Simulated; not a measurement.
# FeNi: from a guess to a relaxed structure

Where does this trial cell of FeNi go when cell and atoms are let free?

Computed with an electronic-structure code (DFT PBE, scalar-relativistic, plane waves, PAW, unless a step's input says otherwise).

**1. The structure to begin with**

The structure is cubic, space group F-43m (No. 216). The conventional cell has a = 4.691 Å, b = 4.691 Å, c = 4.691 Å, α = 90.00°, β = 90.00°, γ = 90.00°. Fe (site symmetry -43m) is surrounded by 4 Ni at 2.03 Å. Ni (site symmetry -43m) is surrounded by 4 Fe at 2.03 Å.

Coordinates:

```
CELL_PARAMETERS angstrom
0.00000 2.34564 2.34564
2.34564 0.00000 2.34564
2.34564 2.34564 0.00000
ATOMIC_POSITIONS crystal
Fe 0.00000 0.00000 0.00000
Ni 0.25000 0.25000 0.25000
```

Recipe of the guess: species swapped into a database cell of CdTe (F-43m, No. 216), with Fe on the Cd sites and Ni on the Te sites. Its size is a rough estimate.

**2. A first look at the guess**

Contents of input.yaml:

```yaml
crystal:
  lattice:
    - [0.0, 2.34563945, 2.34563945]
    - [2.34563945, 0.0, 2.34563945]
    - [2.34563945, 2.34563945, 0.0]
  atoms:
    - { symbol: Fe, position: [0.0, 0.0, 0.0], spin: 4.0 }
    - { symbol: Ni, position: [0.25, 0.25, 0.25], spin: 2.0 }
basis:
  ecutwfc: 420
kpoints:
  mp_grid: { grid: [6, 6, 6] }
hamiltonian:
  xc: pbe
scf:
  occupations: { method: gaussian, width: 0.1 }
  lower_state_search: "off"
output:
  forces: true
  stress: true
  eigenvalues: true
  populations: true
magnetization:
  spin_polarized: true
```

On the command line:

```
$ dft run input.yaml --threads 1 --pin off --max-ram 2560MiB --backend cpu --events-out ev --progress --plain --runs-dir out
```

The program printed (excerpt; [...] marks lines left out):

```text
Warning: RAYON_NUM_THREADS=1 ignored (pool sized by the plan → 1); use --threads N
[...]
Pseudopotentials: kind: paw
Pseudopotential: Fe, paw, valence charge 16, recommended cutoff 420 eV (normal), Fe.paw
Pseudopotential: Ni, paw, valence charge 18, recommended cutoff 420 eV (normal), Ni.paw
Functional definition: PBE
[...]
Crystal: 2 atoms, lattice volume = 25.812 Å³
Basis set: ecut = 420 eV, 531 PW (Γ), exchange–correlation on 48×48×48 points (8 copies of the dense FFT grid, shifted against one another)
Bands: 24, of which v1, the nominal top of the filled ones, is band 17 counted from 1 (16 counted from 0)
Symmetry: 24 space group operations
Space group: F-43m (ITA 216), of the structure as read, at distance tolerance 3.0e-5 Å
Magnetic group: BNS 216.74 (UNI 1576), of the structure as read, at distance tolerance 3.0e-5 Å
k-points: 16 of 216 (time reversal used)
[...]
Starting moments: Σ|m| = 6 μB on 2 of 2 sites
[...]
SCF iter   1: F=—  HF=-10316.530584 eV  |F-HF|=—  |Δ(HF+E_count)|=         —  Δρ=1.62e-1 (↑8.15e-2 ↓1.62e-1)  dr2=2.61e0  dr2_m=3.15e0  M=3.649 μB ∫|m|=3.729 μB  β_m=0.30  ethr=3.10e-3  ⟨swp⟩=5.4  Hψ=2947  notcnv=0
[...]
spin=Collinear: Kerker preconditioning applied to the charge; magnetization (m = ρ↑ − ρ↓) channel mixes plain (no charge-response kernel on spin).
[...]
spin-set hold released at iteration 2 (the charge has settled, or the pull on large starting moments outlasts its swing): the magnetisation degrees of freedom join the quasi-Newton model from the next iteration; the mixer history was flushed
[...]
SCF iter  13: F=-10316.725986 eV  HF=-10316.725986 eV  |F-HF|=3.44e-10  |Δ(HF+E_count)|=   2.32e-8  Δρ=2.60e-6 (↑2.60e-6 ↓2.17e-6)  dr2=1.75e-9  dr2_m=8.74e-10  M=3.212 μB ∫|m|=3.307 μB  ethr=2.94e-10  ⟨swp⟩=8.5  Hψ=3612  notcnv=0
[...]
SCF converged after 13 iterations
Magnetization: 3.2121 μB (18.6060 up, 15.3940 down)
Absolute magnetization: 3.3090 μB (∫|ρ↑−ρ↓|, with the PAW one-centre terms)
Spin contamination: 0.0524 ħ² per cell (⟨S²⟩ above its minimum at these occupations)
Per-site moments (μB) at R_I (Å): [(2.265026585651804, 0.8379456326253204), (0.7959127376893571, 0.8379456326253204)]
Free energy (F): -10316.725986 eV
[...]
E sigma→0 (E₀):  -10316.718497 eV
Entropy (-TS):   -0.014978 eV (-7.489 meV/atom)
Fermi energy:    15.521547 eV
[...]
--- Forces (eV/Å), atoms counted from 1 ---
  atom   1  Fe     0.00000000    -0.00000000     0.00000000
  atom   2  Ni    -0.00000000    -0.00000000     0.00000000
[...]
--- Stress (GPa, compression-positive) ---
       49.001653      -0.000000       0.000000
       -0.000000      49.001653      -0.000000
        0.000000      -0.000000      49.001653
  P = ⅓ Tr σ = 49.0017 GPa (490.017 kbar)
--- Band table (eV; the first three rows and the last of 32) ---
[... band rows left out ...]
[...]
--- Löwdin populations: 2 sites ---
  site symbol       q [e]    m [muB]
     0     Fe     15.8759     2.5007
     1     Ni     17.7858     0.7515
  spilling = 0.009951 (of n_electrons = 34.000000)
```

Wall time 3.3 s (1 thread of Intel Xeon at 2.70GHz, shared host); peak memory 0.33 GiB.

Site by site:

```
atom  moment in the atom's sphere (μB)  Löwdin electrons
 Fe1                              2.27             15.88
 Ni2                              0.80             17.79
```

The Löwdin counts miss 0.34 of the 34 electrons, which the atomic orbitals do not span, so they are no charges.

From the probe: pressure 49.0 GPa, largest force 0.00 eV/Å, gap on this mesh none (metal). A guess like this is first relaxed loosely on the coarse mesh.

**3. A loose first relaxation**

Changes to input.yaml since step 2:

```diff
@@ -24 +24,6 @@
   spin_polarized: true
+relax:
+  adjacent_minimum: "off"
+  f_tol: 0.04
+  max_steps: 70
+  cell: { stress_tol: 0.4 }
```

On the command line:

```
$ dft run input.yaml --threads 1 --pin off --max-ram 2560MiB --backend cpu --events-out ev --progress --plain --runs-dir out
```

The program printed:

```text
Warning: RAYON_NUM_THREADS=1 ignored (pool sized by the plan → 1); use --threads N
Engine: dft, x86_64-unknown-linux-gnu
[... 4 set-up lines as earlier in the session ...]
  parameter kappa = 0.804
  parameter beta = 0.06672455060314922
  exchange = pbe_x(kappa = kappa, mu = beta*pi^2/3)
  correlation = pbe_c(beta = beta)
Crystal: 2 atoms, lattice volume = 25.812 Å³
Basis set: ecut = 420 eV, 531 PW (Γ), exchange–correlation on 48×48×48 points (8 copies of the dense FFT grid, shifted against one another)
Bands: 24, of which v1, the nominal top of the filled ones, is band 17 counted from 1 (16 counted from 0)
[... 2 set-up lines as earlier in the session ...]
Magnetic group: BNS 216.74 (UNI 1576), of the structure as read, at distance tolerance 3.0e-5 Å
k-points: 16 of 216 (time reversal used)
Non-local potential: Fe, projectors of the file, l = 0: 3, l = 1: 2, l = 2: 3, l = 3: 1
Non-local potential: Ni, projectors of the file, l = 0: 3, l = 1: 2, l = 2: 3, l = 3: 1
PAW form: soft (Blöchl's): semilocal exchange-correlation on the pseudo side does not see the compensation charge
PAW one-centre angular grid: Fe, 590 points (default); XC on 64 Gauss nodes
PAW one-centre angular grid: Ni, 590 points (default); XC on 64 Gauss nodes
Initial density: superposition of atomic densities (chi_scale 0.1, normalization cell)
Starting moments: Σ|m| = 6 μB on 2 of 2 sites
Initial wavefunctions: pseudopotential atomic-orbital guess
Functional: x = pbe(κ = 0.804, μ = 0.2195149727645171), c = pbe(β = 0.06672455060314922)
SCF iter   1: F=—  HF=-10316.530584 eV  |F-HF|=—  |Δ(HF+E_count)|=         —  Δρ=1.62e-1 (↑8.15e-2 ↓1.62e-1)  dr2=2.61e0  dr2_m=3.15e0  M=3.649 μB ∫|m|=3.729 μB  β_m=0.30  ethr=3.10e-3  ⟨swp⟩=5.4  Hψ=2947  notcnv=0
preconditioner: auto → Kerker (q_TF=auto, 2.857 Å⁻¹)  [metal: Δε(μ)=0.092 eV  Ē_g=10.762 eV  σ=0.100 eV  W_gap=0.43  n_scr=14 (ndim 8)  ℏωp=31.0 eV  f_vac=0.000  D(μ)=1.89/eV (n_scr^D=14)]
spin=Collinear: Kerker preconditioning applied to the charge; magnetization (m = ρ↑ − ρ↓) channel mixes plain (no charge-response kernel on spin).
SCF iter   2: F=—  HF=-10316.385372 eV  |F-HF|=—  |Δ(HF+E_count)|=   1.45e-1  Δρ=1.11e-1 (↑9.89e-2 ↓1.11e-1)  dr2=6.65e-1  dr2_m=2.42e0  M=3.642 μB ∫|m|=3.740 μB  β_m=0.30  ethr=3.10e-3  ⟨swp⟩=3.0  Hψ=1540  notcnv=0  defer=43
Mixer restart at iter 2: flushing history
spin-set hold released at iteration 2 (the charge has settled, or the pull on large starting moments outlasts its swing): the magnetisation degrees of freedom join the quasi-Newton model from the next iteration; the mixer history was flushed
SCF iter   3: F=—  HF=-10316.564838 eV  |F-HF|=—  |Δ(HF+E_count)|=   1.79e-1  Δρ=9.24e-2 (↑7.04e-2 ↓9.24e-2)  dr2=7.74e-1  dr2_m=1.41e0  M=3.641 μB ∫|m|=3.731 μB  β_m=0.54  ethr=1.96e-3  ⟨swp⟩=3.0  Hψ=1188  notcnv=0  defer=43
SCF iter   4: F=—  HF=-10316.811104 eV  |F-HF|=—  |Δ(HF+E_count)|=   2.46e-1  Δρ=8.86e-2 (↑5.58e-2 ↓8.86e-2)  dr2=2.02e0  dr2_m=6.73e-1  M=3.374 μB ∫|m|=3.492 μB  β_m=0.63  ethr=1.96e-3  ⟨swp⟩=3.5  Hψ=1401  notcnv=0  defer=47
SCF iter   5: F=—  HF=-10316.731318 eV  |F-HF|=—  |Δ(HF+E_count)|=   7.98e-2  Δρ=2.34e-2 (↑4.30e-3 ↓2.34e-2)  dr2=1.31e-1  dr2_m=3.15e-2  M=3.247 μB ∫|m|=3.361 μB  β_m=0.82  ethr=1.96e-3  ⟨swp⟩=2.9  Hψ=1265  notcnv=0  defer=48
SCF iter   6: F=—  HF=-10316.735878 eV  |F-HF|=—  |Δ(HF+E_count)|=   4.56e-3  Δρ=1.76e-2 (↑1.30e-2 ↓1.76e-2)  dr2=1.03e-1  dr2_m=1.78e-2  M=3.180 μB ∫|m|=3.284 μB  β_m=0.72  ethr=3.85e-4  ⟨swp⟩=2.3  Hψ=1154  notcnv=0  defer=48
SCF iter   7: F=—  HF=-10316.725857 eV  |F-HF|=—  |Δ(HF+E_count)|=   1.00e-2  Δρ=2.55e-3 (↑7.11e-4 ↓2.55e-3)  dr2=1.81e-3  dr2_m=3.64e-4  M=3.193 μB ∫|m|=3.290 μB  β_m=0.86  ethr=3.03e-4  ⟨swp⟩=2.2  Hψ=1134  notcnv=0  defer=48
SCF iter   8: F=—  HF=-10316.726107 eV  |F-HF|=—  |Δ(HF+E_count)|=   2.50e-4  Δρ=2.30e-3 (↑1.07e-3 ↓2.30e-3)  dr2=1.85e-3  dr2_m=1.99e-4  M=3.209 μB ∫|m|=3.303 μB  β_m=0.93  ethr=5.32e-6  ⟨swp⟩=2.2  Hψ=1014  notcnv=0  defer=45
SCF iter   9: F=—  HF=-10316.726156 eV  |F-HF|=—  |Δ(HF+E_count)|=   4.85e-5  Δρ=2.04e-3 (↑1.14e-3 ↓2.04e-3)  dr2=1.46e-3  dr2_m=1.80e-4  M=3.215 μB ∫|m|=3.309 μB  β_m=0.92  ethr=5.32e-6  ⟨swp⟩=1.0  Hψ=723  notcnv=0  defer=45
SCF iter  10: F=—  HF=-10316.726051 eV  |F-HF|=—  |Δ(HF+E_count)|=   1.05e-4  Δρ=3.58e-4 (↑2.22e-4 ↓3.58e-4)  dr2=4.13e-5  dr2_m=7.49e-6  M=3.212 μB ∫|m|=3.307 μB  β_m=0.96  ethr=4.30e-6  ⟨swp⟩=1.0  Hψ=732  notcnv=0  defer=45
SCF iter  11: F=—  HF=-10316.725986 eV  |F-HF|=—  |Δ(HF+E_count)|=   6.46e-5  Δρ=1.63e-4 (↑7.11e-5 ↓1.63e-4)  dr2=8.57e-6  dr2_m=1.21e-6  M=3.212 μB ∫|m|=3.307 μB  β_m=0.98  ethr=1.21e-7  ⟨swp⟩=1.3  Hψ=761  notcnv=0  defer=45
SCF iter  12: F=—  HF=-10316.725986 eV  |F-HF|=—  |Δ(HF+E_count)|=   2.72e-7  Δρ=3.99e-5 (↑1.36e-5 ↓3.99e-5)  dr2=6.14e-7  dr2_m=4.43e-8  M=3.212 μB ∫|m|=3.307 μB  β_m=0.99  ethr=2.52e-8  ⟨swp⟩=1.1  Hψ=733  notcnv=0  defer=45
SCF iter  13: F=-10316.725986 eV  HF=-10316.725986 eV  |F-HF|=3.44e-10  |Δ(HF+E_count)|=   2.32e-8  Δρ=2.60e-6 (↑2.60e-6 ↓2.17e-6)  dr2=1.75e-9  dr2_m=8.74e-10  M=3.212 μB ∫|m|=3.307 μB  ethr=2.94e-10  ⟨swp⟩=8.5  Hψ=3612  notcnv=0
SCF 1 converged in 13 iterations: F = -10316.725986 eV  dr2 = 1.75e-9
relax step   1: F+E_penalty+E_count = -10316.72598608 eV  Δ(F+E_penalty+E_count) = +0.000e0 eV  max|allowed force component| = 4.163e-17 eV/Å  Δτ_max = 0.0000 Å  P = +49.002 GPa  Ω = 25.812 Å³  (13 SCF iters, dr2 threshold 1.00e-7 eV, accepted)
[... from here on, the SCF cycles and remarks between the steps are left out ...]
relax step   2: F+E_penalty+E_count = -10317.51931815 eV  Δ(F+E_penalty+E_count) = -7.933e-1 eV  max|allowed force component| = 1.099e-17 eV/Å  Δτ_max = 0.0000 Å  P = +18.605 GPa  Ω = 29.773 Å³  energy of the carried Pulay correction = -3.382e-3 eV  (10 SCF iters, dr2 threshold 2.00e-7 eV, accepted)
relax step   3: F+E_penalty+E_count = -10317.72348419 eV  Δ(F+E_penalty+E_count) = -2.042e-1 eV  max|allowed force component| = 2.139e-17 eV/Å  Δτ_max = 0.0000 Å  P = +3.540 GPa  Ω = 32.851 Å³  energy of the carried Pulay correction = -5.696e-3 eV  (10 SCF iters, dr2 threshold 2.00e-7 eV, accepted)
relax step   4: F+E_penalty+E_count = -10317.73147485 eV  Δ(F+E_penalty+E_count) = -7.991e-3 eV  max|allowed force component| = 1.641e-17 eV/Å  Δτ_max = 0.0000 Å  P = -0.919 GPa  Ω = 33.950 Å³  energy of the carried Pulay correction = -6.466e-3 eV  (9 SCF iters, dr2 threshold 2.00e-7 eV, accepted)
relax step   5: F+E_penalty+E_count = -10317.73230959 eV  Δ(F+E_penalty+E_count) = -8.347e-4 eV  max|allowed force component| = 2.515e-17 eV/Å  Δτ_max = 0.0000 Å  P = -0.008 GPa  Ω = 33.717 Å³  energy of the carried Pulay correction = -6.305e-3 eV  (8 SCF iters, dr2 threshold 2.00e-7 eV, accepted)
relax step   6: F+E_penalty+E_count = -10317.77661930 eV  Δ(F+E_penalty+E_count) = -4.431e-2 eV  max|allowed force component| = 2.920e-17 eV/Å  Δτ_max = 0.0000 Å  P = +2.775 GPa  Ω = 33.717 Å³  stress off target by 2.77e0 GPa  SCF on the basis re-selected at this cell (its energy is not comparable with the rows above)  (11 SCF iters)
relax step   7: F+E_penalty+E_count = -10317.78407496 eV  Δ(F+E_penalty+E_count) = -7.456e-3 eV  max|allowed force component| = 2.544e-17 eV/Å  Δτ_max = 0.0000 Å  P = +0.783 GPa  Ω = 34.426 Å³  energy of the carried Pulay correction = -3.296e-4 eV  (8 SCF iters, dr2 threshold 2.00e-7 eV, accepted)
relax step   8: F+E_penalty+E_count = -10317.78464465 eV  Δ(F+E_penalty+E_count) = -5.697e-4 eV  max|allowed force component| = 2.053e-17 eV/Å  Δτ_max = 0.0000 Å  P = +0.097 GPa  Ω = 34.692 Å³  energy of the carried Pulay correction = -4.831e-4 eV  (8 SCF iters, dr2 threshold 2.00e-7 eV, accepted)
relax step   9: F+E_penalty+E_count = -10317.78497949 eV  Δ(F+E_penalty+E_count) = -3.348e-4 eV  max|allowed force component| = 2.949e-17 eV/Å  Δτ_max = 0.0000 Å  P = +0.056 GPa  Ω = 34.692 Å³  stress off target by 5.59e-2 GPa  SCF on the basis re-selected at this cell (its energy is not comparable with the rows above)  (8 SCF iters)
basis re-selected at this cell: Δ(F+E_penalty+E_count) = -3.348e-4 eV, ΔP = -0.041 GPa vs the last step (what re-selecting the basis moved, of the pressure what is left beyond the Pulay correction that the steps carried, after the strain that the cell walked since its last selection, with what the two solves' SCF thresholds leave and, on support functions, any second-order correction that the steps lacked; it is no measure of the basis error at this ecutwfc). This SCF's stress stands 5.59e-2 GPa from its target on what of the cell is left free (relax.cell.stress_tol is 4.00e-1 GPa) and its largest allowed force component is 2.95e-17 eV/Å (relax.f_tol is 4.00e-2 eV/Å): within both
SCF converged after 8 iterations
Magnetization: 3.6391 μB (18.8195 up, 15.1805 down)
Absolute magnetization: 3.8658 μB (∫|ρ↑−ρ↓|, with the PAW one-centre terms)
Spin contamination: 0.0994 ħ² per cell (⟨S²⟩ above its minimum at these occupations)
Per-site moments (μB) at R_I (Å): [(2.789223407959747, 0.9247397648251823), (0.8013643567918017, 0.9247397648251823)]
Free energy (F): -10317.784979 eV
Harris-Foulkes:  -10317.784979 eV  (|F-HF|=1.02e-10)
Internal energy: -10317.775759 eV  (E = F + TS)
E sigma→0 (E₀):  -10317.780369 eV
Entropy (-TS):   -0.009220 eV (-4.610 meV/atom)
Fermi energy:    10.585232 eV
--- Per-component energies (eV) ---
  E_band       = -766.273112
  E_kinetic    = 629.484593
  E_local      = -7369.621878  (includes V_loc(G=0)·N_el)
  E_nonlocal   = 862.976889
  E_hartree    = 3101.121128
  E_xc         = -198.451732
  E_vxc        = -255.337746  (∫ρ·V_xc dr)
  E_paw        = -3002.789046  (= ΣΔE_a)
  E_vpaw       = -836.019700  (= ΣTr[D̂ρ^β])
  E_aug_tail   = 0.000990  (compensation charges beyond the density's cutoff)
  E_ewald      = -4340.496703
  E_smearing   = -0.009220  (= −TS)
  E_closure    = -0.000000  (closes the sum)
  Σ components = -10317.784979   (vs F -10317.784979, Δ=0.00e0)
--- Forces (eV/Å), atoms counted from 1 ---
  atom   1  Fe     0.00000000    -0.00000000    -0.00000000
  atom   2  Ni     0.00000000     0.00000000     0.00000000
  max |Σ_I F_I| component: 1.26e-16 eV/Å
--- Stress (GPa, compression-positive) ---
        0.055933       0.000000       0.000000
        0.000000       0.055933       0.000000
        0.000000       0.000000       0.055933
  P = ⅓ Tr σ = 0.0559 GPa (0.559 kbar)
--- Band table (eV; the first three rows and the last of 32) ---
  k-point 0 ↑: bands = ["-93.2498", "-78.2253", "-53.6454", "-53.6454", "-53.6454", "-44.2806", "-44.2806", "-44.2806", "3.9106", "6.9596", "6.9596", "7.1536", "7.1536", "7.1536", "8.6757", "8.6757", "8.6757", "9.5177", "9.5177", "21.7640", "21.7640", "21.7640", "22.2122", "22.2122"]
  k-point 1 ↑: bands = ["-93.2497", "-78.2254", "-53.6456", "-53.6456", "-53.6456", "-44.2816", "-44.2806", "-44.2806", "4.3875", "6.8712", "6.8712", "7.1737", "7.3233", "7.3233", "8.5359", "8.6527", "8.6527", "9.5341", "9.5341", "17.3554", "20.2058", "20.2058", "22.7887", "23.8415"]
  k-point 2 ↑: bands = ["-93.2495", "-78.2255", "-53.6460", "-53.6460", "-53.6460", "-44.2836", "-44.2804", "-44.2804", "5.6276", "6.9133", "6.9133", "7.2656", "7.3518", "7.3518", "8.3506", "8.7504", "8.7504", "9.5267", "9.5267", "13.2025", "19.0320", "19.0320", "22.2298", "23.0194"]
  k-point 15 ↓: bands = ["-92.2106", "-74.9275", "-52.6408", "-52.6404", "-52.6383", "-41.0639", "-41.0594", "-41.0584", "7.8712", "7.9130", "8.4432", "8.7516", "8.8486", "9.2126", "9.5439", "10.7680", "11.7023", "11.8767", "12.5987", "12.9414", "13.7400", "14.0705", "22.1891", "22.4360"]
--- Relaxed structure (7 steps of the walk, 7 accepted, 2 SCFs on fresh bases) ---
  F+E_penalty+E_count = -10317.78497949 eV   max|allowed force component| = 2.949e-17 eV/Å   (the final SCF, on the basis selected at the relaxed cell)
  cell:  # Å, volume = 34.6916 Å³
    - [-1.1432728684288165e-33, 2.5886000104347646, 2.5886000104347646]
    - [2.5886000104347646, -1.1767151009734672e-33, 2.5886000104347646]
    - [2.5886000104347646, 2.5886000104347646, -6.417007877295401e-34]
  atoms:
    - { symbol: Fe, position: [-4.669825347072161e-34, 1.3855525755049268e-34, 1.5223972743202284e-34] }
    - { symbol: Ni, position: [0.25, 0.25, 0.25] }
--- Löwdin populations: 2 sites ---
  site symbol       q [e]    m [muB]
     0     Fe     15.7274     2.9770
     1     Ni     17.8984     0.7476
  spilling = 0.011006 (of n_electrons = 34.000000)
```

Wall time 49 s (1 thread of Intel Xeon at 2.70GHz, shared host); peak memory 0.36 GiB.

Relaxation path:

| step | E - E(step 1) (eV/cell) | largest force component (eV/Å) | pressure (GPa) | volume (Å³) |
| --- | --- | --- | --- | --- |
| 1 | 0.0000 | 0.0000 | 49.00 | 25.81 |
| 2 | -0.7933 | 0.0000 | 18.61 | 29.77 |
| 3 | -0.9975 | 0.0000 | 3.54 | 32.85 |
| 4 | -1.0055 | 0.0000 | -0.92 | 33.95 |
| 5 | -1.0063 | 0.0000 | -0.01 | 33.72 |
| 6 | -1.0506 | 0.0000 | 2.77 | 33.72 |
| 7 | -1.0581 | 0.0000 | 0.78 | 34.43 |
| 8 | -1.0587 | 0.0000 | 0.10 | 34.69 |
| 9 | -1.0590 | 0.0000 | 0.06 | 34.69 |

Step 1 is the start. Steps 6, 9 each repeat the geometry before them on a plane-wave basis chosen anew, so the energy can jump there without any move.

Lengths and angles in the start's conventional setting:

|  | before | after | change |
| --- | --- | --- | --- |
| a (Å) | 4.691 | 5.177 | +10.4 % |
| b (Å) | 4.691 | 5.177 | +10.4 % |
| c (Å) | 4.691 | 5.177 | +10.4 % |
| volume (Å³/atom) | 12.91 | 17.35 | +34.4 % |
| shortest distance (Å) | 2.031 | 2.242 | +10.4 % |
| space group (0.01 Å) | F-43m | F-43m | same |

The run keeps the 24 symmetry operations of the start, so it could not have lowered the symmetry.

Per atom:

```
atom  moment in the atom's sphere (μB)  Löwdin electrons
 Fe1                              2.79             15.73
 Ni2                              0.80             17.90
```

The Löwdin counts miss 0.37 of the 34 electrons, which the atomic orbitals do not span, so they are no charges.

(Continued in part 2 of 2.)
